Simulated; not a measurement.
# C2H7NSi: a spread of methods and bases

Aim: run C2H7NSi under a spread of inputs, and see what each costs and gives.

Program: an electronic-structure code, Gaussian basis. Level of theory: the settings change from run to run. These are calculated values, not measurements.

## (1) The molecule

An earlier PBE0-D4 in a triple-zeta def2 set relaxation fixed the geometry.

11 atoms, charge 0, spin multiplicity 1.

Atoms are counted from 1 here; the program's logs count them from 0.

Bond lengths: C1–N2 1.475 Å, C1–Si4 1.890 Å, C1–H5 1.091 Å, C1–H6 1.100 Å, N2–C3 1.475 Å, N2–H7 1.013 Å, C3–Si4 1.890 Å, C3–H8 1.100 Å, C3–H9 1.091 Å, Si4–H10 1.489 Å, Si4–H11 1.486 Å. Angles: N2–C1–Si4 85.8°, N2–C1–H5 113.5°, N2–C1–H6 114.4°, Si4–C1–H5 120.7°, Si4–C1–H6 112.2°, H5–C1–H6 108.9°, C1–N2–C3 103.9°, C1–N2–H7 114.9°, C3–N2–H7 114.9°, N2–C3–Si4 85.8°, N2–C3–H8 114.4°, N2–C3–H9 113.5°, Si4–C3–H8 112.2°, Si4–C3–H9 120.7°, H8–C3–H9 108.9°, C1–Si4–C3 75.8°, C1–Si4–H10 119.6°, C1–Si4–H11 114.9° and more.

Coordinates:

```xyz
11
charge 0, multiplicity 1
C    -0.37390    1.09616   -0.26132
N    -0.49831    0.31531    0.98369
C     0.38027   -0.84814    0.76071
Si    0.07986   -0.54539   -1.08032
H    -1.28901    1.62301   -0.53732
H     0.46360    1.80959   -0.26931
H    -0.31008    0.83446    1.83242
H     1.43133   -0.68529    1.04214
H     0.02351   -1.76076    1.24138
H     1.22374   -0.60177   -2.03183
H    -1.06562   -1.29418   -1.65954
```

## (2) B2GP-PLYP/x2c-TZVPPall

in.yaml

```yaml
crystal:
  periodic: [false, false, false]
  atoms:
    - {symbol: C, position_ang: [-0.373901, 1.096156, -0.261318]}
    - {symbol: N, position_ang: [-0.498306, 0.315307, 0.983691]}
    - {symbol: C, position_ang: [0.380275, -0.848142, 0.760714]}
    - {symbol: Si, position_ang: [0.079859, -0.545385, -1.080323]}
    - {symbol: H, position_ang: [-1.289014, 1.623010, -0.537322]}
    - {symbol: H, position_ang: [0.463598, 1.809587, -0.269306]}
    - {symbol: H, position_ang: [-0.310080, 0.834460, 1.832421]}
    - {symbol: H, position_ang: [1.431334, -0.685287, 1.042139]}
    - {symbol: H, position_ang: [0.023512, -1.760755, 1.241382]}
    - {symbol: H, position_ang: [1.223742, -0.601768, -2.031834]}
    - {symbol: H, position_ang: [-1.065617, -1.294182, -1.659544]}
basis:
  gaussian: {orbitals: x2c-TZVPPall}
hamiltonian: {xc: {name: B2GP-PLYP}}
output: {forces: true}
```

Command:

```sh
$ dft run in.yaml --threads 2 --pin off --events-out ev --progress --plain --max-ram 4352MiB
```

Output, shortened:

```text
Functional definition: B2GP-PLYP
  name "B2GP-PLYP"
  cite "Karton, Tarnopolsky, Lamère, Schatz & Martin, J. Phys. Chem. A 112, 12868 (2008) doi:10.1021/jp801805p"
  cite "Becke, Phys. Rev. A 38, 3098 (1988) doi:10.1103/PhysRevA.38.3098"
  cite "Lee, Yang & Parr, Phys. Rev. B 37, 785 (1988) doi:10.1103/PhysRevB.37.785"
[...]
1349 factors; integrals over basis functions are off by at most 1.1e-3 eV
[...]
mean field -11558.29941498 eV, -424.7596690036 hartree, gradient 3.2e-6 eV, S^2 0.000000; 0 other end points of the search recorded, 0 dependent functions left out
8 core orbitals not correlated: weight in the atoms' cores, before any rotation towards them, 1.000 or more for the frozen orbitals, at most 0.000 for the correlated occupied ones
reference -11558.29954339 eV, -424.7596737227 hartree; 12, 12 occupied and 213, 213 virtual orbitals, 1349 factors
second order -21.17854212 eV of doubles, -0.00000000 eV of singles
[...]
Total energy: -11565.92381855 eV, -425.0398606670 hartree
Relativity: scalar
Atom 0 at    -0.373901     1.096156    -0.261318 Å, force     0.021463     0.279447    -0.231951 eV/Å
Atom 1 at    -0.498306     0.315307     0.983691 Å, force    -0.143556     0.124928     0.343283 eV/Å
Atom 2 at     0.380275    -0.848142     0.760714 Å, force     0.235232    -0.271574     0.057669 eV/Å
Atom 3 at     0.079859    -0.545385    -1.080323 Å, force     0.001984    -0.130607    -0.250332 eV/Å
Atom 4 at    -1.289014     1.623010    -0.537322 Å, force     0.152347    -0.078387     0.062929 eV/Å
Atom 5 at     0.463598     1.809587    -0.269306 Å, force    -0.136416    -0.106955     0.017821 eV/Å
Atom 6 at    -0.310080     0.834460     1.832421 Å, force    -0.018913    -0.064807    -0.109286 eV/Å
Atom 7 at     1.431334    -0.685287     1.042139 Å, force    -0.170820    -0.018069    -0.028864 eV/Å
Atom 8 at     0.023512    -1.760755     1.241382 Å, force     0.059654     0.160636    -0.062792 eV/Å
Atom 9 at     1.223742    -0.601768    -2.031834 Å, force    -0.162340     0.002816     0.125445 eV/Å
Atom 10 at    -1.065617    -1.294182    -1.659544 Å, force     0.161366     0.102571     0.076079 eV/Å
Dipole moment:     0.198030     0.095844     0.036231 e Å
```

Wall time 20 s (2 threads of Arm Neoverse V1, shared host); peak memory 0.74 GiB.

Largest force 0.393 eV/Å, dipole 1.07 D.

## (3) BHLYP/aug-pcseg-2

Options: coordinates scaled by 0.92, density fitting with cc-pVTZ-jkfit, a point charge of 1.00 e beside it.

in.yaml

```yaml
crystal:
  periodic: [false, false, false]
  atoms:
    - {symbol: C, position_ang: [-0.343989, 1.008464, -0.240413]}
    - {symbol: N, position_ang: [-0.458442, 0.290083, 0.904995]}
    - {symbol: C, position_ang: [0.349853, -0.780291, 0.699857]}
    - {symbol: Si, position_ang: [0.073470, -0.501754, -0.993897]}
    - {symbol: H, position_ang: [-1.185893, 1.493169, -0.494336]}
    - {symbol: H, position_ang: [0.426510, 1.664820, -0.247761]}
    - {symbol: H, position_ang: [-0.285273, 0.767703, 1.685828]}
    - {symbol: H, position_ang: [1.316828, -0.630464, 0.958768]}
    - {symbol: H, position_ang: [0.021631, -1.619894, 1.142071]}
    - {symbol: H, position_ang: [1.125843, -0.553627, -1.869288]}
    - {symbol: H, position_ang: [-0.980367, -1.190647, -1.526780]}
basis:
  gaussian: {orbitals: aug-pcseg-2, fitting: {mean_field: cc-pVTZ-jkfit}, point_charges: [{charge: 1.00, position_ang: [4.650, 0.813, 0.330]}]}
hamiltonian: {xc: {name: BHLYP}}
```

Same command.

Output:

```text
Functional definition: BHLYP
  name "BHLYP"
  cite "Becke, J. Chem. Phys. 98, 1372 (1993) doi:10.1063/1.464304"
  cite "Becke, Phys. Rev. A 38, 3098 (1988) doi:10.1103/PhysRevA.38.3098"
  cite "Lee, Yang & Parr, Phys. Rev. B 37, 785 (1988) doi:10.1103/PhysRevB.37.785"
  parameter a = 0.5
  exchange = (1 - a)*b88_x + a*exact_x
  correlation = lyp_c
568 factors; integrals over basis functions are off by at most 8.1e-1 eV
mean field evaluation 1: about -11542.3030 eV, gradient 6.8e1 eV
mean field evaluation 2: about -11511.7397 eV, gradient 1.1e2 eV
mean field evaluation 4: about -11551.7374 eV, gradient 1.1e1 eV
mean field evaluation 8: about -11552.1230 eV, gradient 1.3e-1 eV
mean field evaluation 16: about -11552.1233 eV, gradient 7.7e-5 eV
mean field -11552.12333626 eV, -424.5327022970 hartree, gradient 3.1e-5 eV, S^2 0.000000; 0 other end points of the search recorded, 0 dependent functions left out
reference -11552.12356495 eV, -424.5327107014 hartree; 20, 20 occupied and 329, 329 virtual orbitals, 568 factors
Total energy: -11552.12356495 eV, -424.5327107014 hartree
```

Run time: 9 s. Hardware: 2 threads of Arm Neoverse V1, shared host; peak memory 0.62 GiB.

## (4) RPBE/6-31G*

Options: multiplicity 3.

in.yaml

```yaml
crystal:
  periodic: [false, false, false]
  atoms:
    - {symbol: C, position_ang: [-0.373901, 1.096156, -0.261318]}
    - {symbol: N, position_ang: [-0.498306, 0.315307, 0.983691]}
    - {symbol: C, position_ang: [0.380275, -0.848142, 0.760714]}
    - {symbol: Si, position_ang: [0.079859, -0.545385, -1.080323]}
    - {symbol: H, position_ang: [-1.289014, 1.623010, -0.537322]}
    - {symbol: H, position_ang: [0.463598, 1.809587, -0.269306]}
    - {symbol: H, position_ang: [-0.310080, 0.834460, 1.832421]}
    - {symbol: H, position_ang: [1.431334, -0.685287, 1.042139]}
    - {symbol: H, position_ang: [0.023512, -1.760755, 1.241382]}
    - {symbol: H, position_ang: [1.223742, -0.601768, -2.031834]}
    - {symbol: H, position_ang: [-1.065617, -1.294182, -1.659544]}
basis:
  gaussian: {orbitals: "6-31G*"}
magnetization: {spin_polarized: true, initial_magnetization: 2}
hamiltonian: {xc: {name: RPBE}}
output: {forces: true}
```

Launched as before.

Output, shortened:

```text
Functional definition: RPBE
  name "RPBE"
  cite "Hammer, Hansen & Nørskov, Phys. Rev. B 59, 7413 (1999) doi:10.1103/PhysRevB.59.7413"
  cite "Perdew, Burke & Ernzerhof, Phys. Rev. Lett. 77, 3865 (1996) doi:10.1103/PhysRevLett.77.3865"
[...]
1028 factors; their error is unknown
[...]
mean field -11547.63444019 eV, -424.3677384092 hartree, gradient 3.1e-6 eV, S^2 2.004001; 10 other end points of the search recorded, 0 dependent functions left out
[...]
reference -11547.63447770 eV, -424.3677397879 hartree; 21, 19 occupied and 57, 59 virtual orbitals, 1028 factors
Total energy: -11547.63447770 eV, -424.3677397879 hartree
Atom 0 at    -0.373901     1.096156    -0.261318 Å, force    -1.298860    -0.520746     0.343414 eV/Å
Atom 1 at    -0.498306     0.315307     0.983691 Å, force     2.513578     1.569796     1.131730 eV/Å
Atom 2 at     0.380275    -0.848142     0.760714 Å, force    -1.406984    -0.244771     0.196596 eV/Å
Atom 3 at     0.079859    -0.545385    -1.080323 Å, force     0.920480    -1.785826    -4.073524 eV/Å
Atom 4 at    -1.289014     1.623010    -0.537322 Å, force    -0.352720     0.384983    -0.020287 eV/Å
Atom 5 at     0.463598     1.809587    -0.269306 Å, force     0.326827     0.353653     0.432447 eV/Å
Atom 6 at    -0.310080     0.834460     1.832421 Å, force    -0.902400     0.319815     1.272669 eV/Å
Atom 7 at     1.431334    -0.685287     1.042139 Å, force     0.326387     0.354239     0.431524 eV/Å
Atom 8 at     0.023512    -1.760755     1.241382 Å, force    -0.063191    -0.361478     0.372168 eV/Å
Atom 9 at     1.223742    -0.601768    -2.031834 Å, force     0.263982     0.069897    -0.063150 eV/Å
Atom 10 at    -1.065617    -1.294182    -1.659544 Å, force    -0.327099    -0.139562    -0.023586 eV/Å
Dipole moment:    -0.010711     0.616436     1.180507 e Å
```

Run time: 10 s. Hardware: 2 threads of Arm Neoverse V1, shared host.

Largest force 4.542 eV/Å, dipole 6.40 D, ⟨S²⟩ 2.004.

## (5) SPW92/def2-TZVP

in.yaml: that of step 4 with these lines changed.

```diff
@@ -15,5 +15,4 @@
 basis:
-  gaussian: {orbitals: "6-31G*"}
-magnetization: {spin_polarized: true, initial_magnetization: 2}
-hamiltonian: {xc: {name: RPBE}}
+  gaussian: {orbitals: def2-TZVP}
+hamiltonian: {xc: {name: SPW92}}
 output: {forces: true}
```

Same command.

Output, shortened:

```text
Functional definition: SPW92
  name "SPW92"
  cite "Dirac, Proc. Camb. Phil. Soc. 26, 376 (1930) doi:10.1017/S0305004100016108"
  cite "Slater, Phys. Rev. 81, 385 (1951) doi:10.1103/PhysRev.81.385"
  cite "Perdew & Wang, Phys. Rev. B 45, 13244 (1992) doi:10.1103/PhysRevB.45.13244"
[...]
1075 factors; their error is unknown
[...]
mean field -11491.75415051 eV, -422.3141756404 hartree, gradient 3.5e-5 eV, S^2 0.000000; 0 other end points of the search recorded, 0 dependent functions left out
[...]
reference -11491.75419001 eV, -422.3141770923 hartree; 20, 20 occupied and 152, 152 virtual orbitals, 1075 factors
Total energy: -11491.75419001 eV, -422.3141770923 hartree
Atom 0 at    -0.373901     1.096156    -0.261318 Å, force    -0.004816    -0.522170     0.287858 eV/Å
Atom 1 at    -0.498306     0.315307     0.983691 Å, force     0.111744    -0.305613    -0.664139 eV/Å
Atom 2 at     0.380275    -0.848142     0.760714 Å, force    -0.369945     0.419221    -0.207024 eV/Å
Atom 3 at     0.079859    -0.545385    -1.080323 Å, force     0.003930     0.152959     0.287779 eV/Å
Atom 4 at    -1.289014     1.623010    -0.537322 Å, force    -0.273682     0.145214    -0.117074 eV/Å
Atom 5 at     0.463598     1.809587    -0.269306 Å, force     0.271917     0.192857    -0.028782 eV/Å
Atom 6 at    -0.310080     0.834460     1.832421 Å, force     0.047472     0.239186     0.420030 eV/Å
Atom 7 at     1.431334    -0.685287     1.042139 Å, force     0.327729     0.049162     0.046790 eV/Å
Atom 8 at     0.023512    -1.760755     1.241382 Å, force    -0.103503    -0.293472     0.113458 eV/Å
Atom 9 at     1.223742    -0.601768    -2.031834 Å, force     0.133042    -0.000102    -0.098146 eV/Å
Atom 10 at    -1.065617    -1.294182    -1.659544 Å, force    -0.143889    -0.077242    -0.040748 eV/Å
Dipole moment:     0.188712     0.111339     0.072578 e Å
```

Wall time 1.8 s (2 threads of Arm Neoverse V1, shared host).

Largest force 0.740 eV/Å, dipole 1.11 D.

## (6) PBEsol/aug-cc-pVDZ

Set apart from the defaults: D3(BJ) dispersion.

in.yaml: that of step 5 with these lines changed.

```diff
@@ -15,4 +15,4 @@
 basis:
-  gaussian: {orbitals: def2-TZVP}
-hamiltonian: {xc: {name: SPW92}}
+  gaussian: {orbitals: aug-cc-pVDZ}
+hamiltonian: {xc: {name: PBEsol}, dispersion: d3bj}
 output: {forces: true}
```

Launched as before.

Output, shortened:

```text
Functional definition: PBEsol
  name "PBEsol"
  cite "Perdew et al., Phys. Rev. Lett. 100, 136406 (2008) doi:10.1103/PhysRevLett.100.136406"
  cite "Perdew, Burke & Ernzerhof, Phys. Rev. Lett. 77, 3865 (1996) doi:10.1103/PhysRevLett.77.3865"
  parent pbesol
[...]
1479 factors; their error is unknown
[...]
mean field -11516.01168665 eV, -423.2056236513 hartree, gradient 4.2e-5 eV, S^2 0.000000; 0 other end points of the search recorded, 0 dependent functions left out
[...]
reference -11516.01178429 eV, -423.2056272396 hartree; 20, 20 occupied and 139, 139 virtual orbitals, 1479 factors
Total energy: -11516.09476694 eV, -423.2086767958 hartree
Atom 0 at    -0.373901     1.096156    -0.261318 Å, force    -0.022083    -0.149905     0.152837 eV/Å
Atom 1 at    -0.498306     0.315307     0.983691 Å, force    -0.305521    -0.216730    -0.187166 eV/Å
Atom 2 at     0.380275    -0.848142     0.760714 Å, force    -0.142559     0.160775    -0.010516 eV/Å
Atom 3 at     0.079859    -0.545385    -1.080323 Å, force     0.087204    -0.131235    -0.314288 eV/Å
Atom 4 at    -1.289014     1.623010    -0.537322 Å, force    -0.483397     0.264109    -0.158228 eV/Å
Atom 5 at     0.463598     1.809587    -0.269306 Å, force     0.437551     0.351536    -0.021095 eV/Å
Atom 6 at    -0.310080     0.834460     1.832421 Å, force     0.092481     0.336223     0.571421 eV/Å
Atom 7 at     1.431334    -0.685287     1.042139 Å, force     0.542513     0.081134     0.121082 eV/Å
Atom 8 at     0.023512    -1.760755     1.241382 Å, force    -0.192579    -0.485593     0.235791 eV/Å
Atom 9 at     1.223742    -0.601768    -2.031834 Å, force     0.319150    -0.008164    -0.250839 eV/Å
Atom 10 at    -1.065617    -1.294182    -1.659544 Å, force    -0.332760    -0.202149    -0.139000 eV/Å
Dipole moment:     0.188412     0.109754     0.069785 e Å
```

Run time: 3.7 s. Hardware: 2 threads of Arm Neoverse V1, shared host.

Largest force 0.669 eV/Å, dipole 1.10 D.

## (7) PBEsol/aug-cc-pVDZ

Options: charge +1, multiplicity 2, restricted open-shell orbitals, D3(BJ) with three-body dispersion, relativity set to none.

in.yaml: that of step 6 with these lines changed.

```diff
@@ -16,3 +16,5 @@
   gaussian: {orbitals: aug-cc-pVDZ}
-hamiltonian: {xc: {name: PBEsol}, dispersion: d3bj}
+total_charge: 1
+magnetization: {spin_polarized: false, initial_magnetization: 1}
+hamiltonian: {xc: {name: PBEsol}, dispersion: d3bjatm, pseudopotentials: {relativity: none}}
 output: {forces: true}
```

Launched as before.

Output, shortened:

```text
Functional definition: PBEsol
  name "PBEsol"
  cite "Perdew et al., Phys. Rev. Lett. 100, 136406 (2008) doi:10.1103/PhysRevLett.100.136406"
  cite "Perdew, Burke & Ernzerhof, Phys. Rev. Lett. 77, 3865 (1996) doi:10.1103/PhysRevLett.77.3865"
  parent pbesol
[...]
1479 factors; their error is unknown
[...]
mean field -11507.40537874 eV, -422.8893476693 hartree, gradient 2.6e-5 eV, S^2 0.750000; 4 other end points of the search recorded, 0 dependent functions left out
[...]
reference -11507.40544191 eV, -422.8893499905 hartree; 20, 19 occupied and 139, 140 virtual orbitals, 1479 factors
Total energy: -11507.48812720 eV, -422.8923886189 hartree
Atom 0 at    -0.373901     1.096156    -0.261318 Å, force    -1.192257    -1.527299     0.075890 eV/Å
Atom 1 at    -0.498306     0.315307     0.983691 Å, force     3.192072     0.884802    -0.672537 eV/Å
Atom 2 at     0.380275    -0.848142     0.760714 Å, force    -1.792895     0.021199    -0.738127 eV/Å
Atom 3 at     0.079859    -0.545385    -1.080323 Å, force     0.582570    -0.637686    -1.643312 eV/Å
Atom 4 at    -1.289014     1.623010    -0.537322 Å, force    -0.528079     0.590710     0.006541 eV/Å
Atom 5 at     0.463598     1.809587    -0.269306 Å, force     0.412817     0.466131     0.452962 eV/Å
Atom 6 at    -0.310080     0.834460     1.832421 Å, force    -0.939788     0.392244     1.439732 eV/Å
Atom 7 at     1.431334    -0.685287     1.042139 Å, force     0.449813     0.370952     0.503008 eV/Å
Atom 8 at     0.023512    -1.760755     1.241382 Å, force    -0.097355    -0.519682     0.590185 eV/Å
Atom 9 at     1.223742    -0.601768    -2.031834 Å, force     0.282073     0.085619    -0.045062 eV/Å
Atom 10 at    -1.065617    -1.294182    -1.659544 Å, force    -0.368972    -0.126989     0.030720 eV/Å
Dipole moment:     0.094812     0.269326     0.442417 e Å
```

Run time: 12 s. Hardware: 2 threads of Arm Neoverse V1, shared host.

Largest force 3.380 eV/Å.

## (8) revPBE0/def2-mTZVPP

Set apart from the defaults: density fitting with def2-universal-jkfit, D3(BJ) with three-body dispersion, high accuracy.

in.yaml: that of step 7 with these lines changed.

```diff
@@ -15,6 +15,5 @@
 basis:
-  gaussian: {orbitals: aug-cc-pVDZ}
-total_charge: 1
-magnetization: {spin_polarized: false, initial_magnetization: 1}
-hamiltonian: {xc: {name: PBEsol}, dispersion: d3bjatm, pseudopotentials: {relativity: none}}
+  gaussian: {orbitals: def2-mTZVPP, fitting: {mean_field: def2-universal-jkfit}}
+hamiltonian: {xc: {name: revPBE0}, dispersion: d3bjatm}
+accuracy: high
 output: {forces: true}
```

Same command.

Output, shortened:

```text
Functional definition: revPBE0
  name "revPBE0"
  cite "Zhang & Yang, Phys. Rev. Lett. 80, 890 (1998) doi:10.1103/PhysRevLett.80.890"
  cite "Adamo & Barone, J. Chem. Phys. 110, 6158 (1999) doi:10.1063/1.478522"
  cite "Perdew, Burke & Ernzerhof, Phys. Rev. Lett. 77, 3865 (1996) doi:10.1103/PhysRevLett.77.3865"
[...]
481 factors; integrals over basis functions are off by at most 4.0e-1 eV
[...]
mean field -11552.88509859 eV, -424.5606965465 hartree, gradient 6.1e-8 eV, S^2 0.000000; 0 other end points of the search recorded, 0 dependent functions left out
[...]
reference -11552.88510220 eV, -424.5606966791 hartree; 20, 20 occupied and 104, 104 virtual orbitals, 481 factors
Total energy: -11553.38334572 eV, -424.5790067906 hartree
Atom 0 at    -0.373901     1.096156    -0.261318 Å, force     0.029332     0.186052    -0.101852 eV/Å
Atom 1 at    -0.498306     0.315307     0.983691 Å, force    -0.213230     0.049228     0.250685 eV/Å
Atom 2 at     0.380275    -0.848142     0.760714 Å, force     0.153475    -0.133909     0.066306 eV/Å
Atom 3 at     0.079859    -0.545385    -1.080323 Å, force     0.015975    -0.132161    -0.263576 eV/Å
Atom 4 at    -1.289014     1.623010    -0.537322 Å, force    -0.035438     0.005586    -0.005949 eV/Å
Atom 5 at     0.463598     1.809587    -0.269306 Å, force     0.011308     0.012372     0.017070 eV/Å
Atom 6 at    -0.310080     0.834460     1.832421 Å, force     0.045978     0.021561     0.007133 eV/Å
Atom 7 at     1.431334    -0.685287     1.042139 Å, force     0.010846     0.013759     0.016380 eV/Å
Atom 8 at     0.023512    -1.760755     1.241382 Å, force    -0.023183    -0.025958     0.010558 eV/Å
Atom 9 at     1.223742    -0.601768    -2.031834 Å, force     0.005589     0.002863     0.001589 eV/Å
Atom 10 at    -1.065617    -1.294182    -1.659544 Å, force    -0.000652     0.000606     0.001657 eV/Å
Dipole moment:     0.198699     0.100903     0.045358 e Å
```

It took 4 s on 2 threads of Arm Neoverse V1, shared host.

Largest force 0.333 eV/Å, dipole 1.09 D.

## (9) The runs in one table

| level | charge | multiplicity | geometry | functions | energy (eV) | time |
| --- | --- | --- | --- | --- | --- | --- |
| B2GP-PLYP/x2c-TZVPPall | 0 | 1 | relaxed | 233 | -11565.924 | 20 s |
| BHLYP/aug-pcseg-2 | 0 | 1 | scaled, point charge | 349 | -11552.124 | 9 s |
| RPBE/6-31G* | 0 | 3 | relaxed | 78 | -11547.634 | 10 s |
| SPW92/def2-TZVP | 0 | 1 | relaxed | 172 | -11491.754 | 1.8 s |
| PBEsol/aug-cc-pVDZ | 0 | 1 | relaxed | 159 | -11516.095 | 3.7 s |
| PBEsol/aug-cc-pVDZ | 1 | 2 | relaxed | 159 | -11507.488 | 12 s |
| revPBE0/def2-mTZVPP | 0 | 1 | relaxed | 124 | -11553.383 | 4 s |

## (10) Results

| quantity | value |
| --- | --- |
| runs | 7 |
| quickest | SPW92/def2-TZVP, 1.8 s |
| slowest | B2GP-PLYP/x2c-TZVPPall, 20 s |
| spread of total energies, same state and geometry | 74.2 eV |
| dipole, same state and geometry | 1.07 to 1.11 D |

In words: Run time spans a factor of 11, from SPW92/def2-TZVP to B2GP-PLYP/x2c-TZVPPall. The jobs differ in tasks and options as well as level. The totals spread over 74 eV; they can't be compared across methods or bases. Some of these runs are scalar-relativistic and others not, which shifts the totals of all-electron atoms past neon by eV; core potentials, where a basis has them, take the core out of the total altogether. At the PBE0-D4/def2-TZVP geometry and in the same state, runs without warnings or point charges leave forces up to 0.74 eV/Å (SPW92/def2-TZVP). At that geometry and state the dipole changes by 4 % between the lowest and highest value.
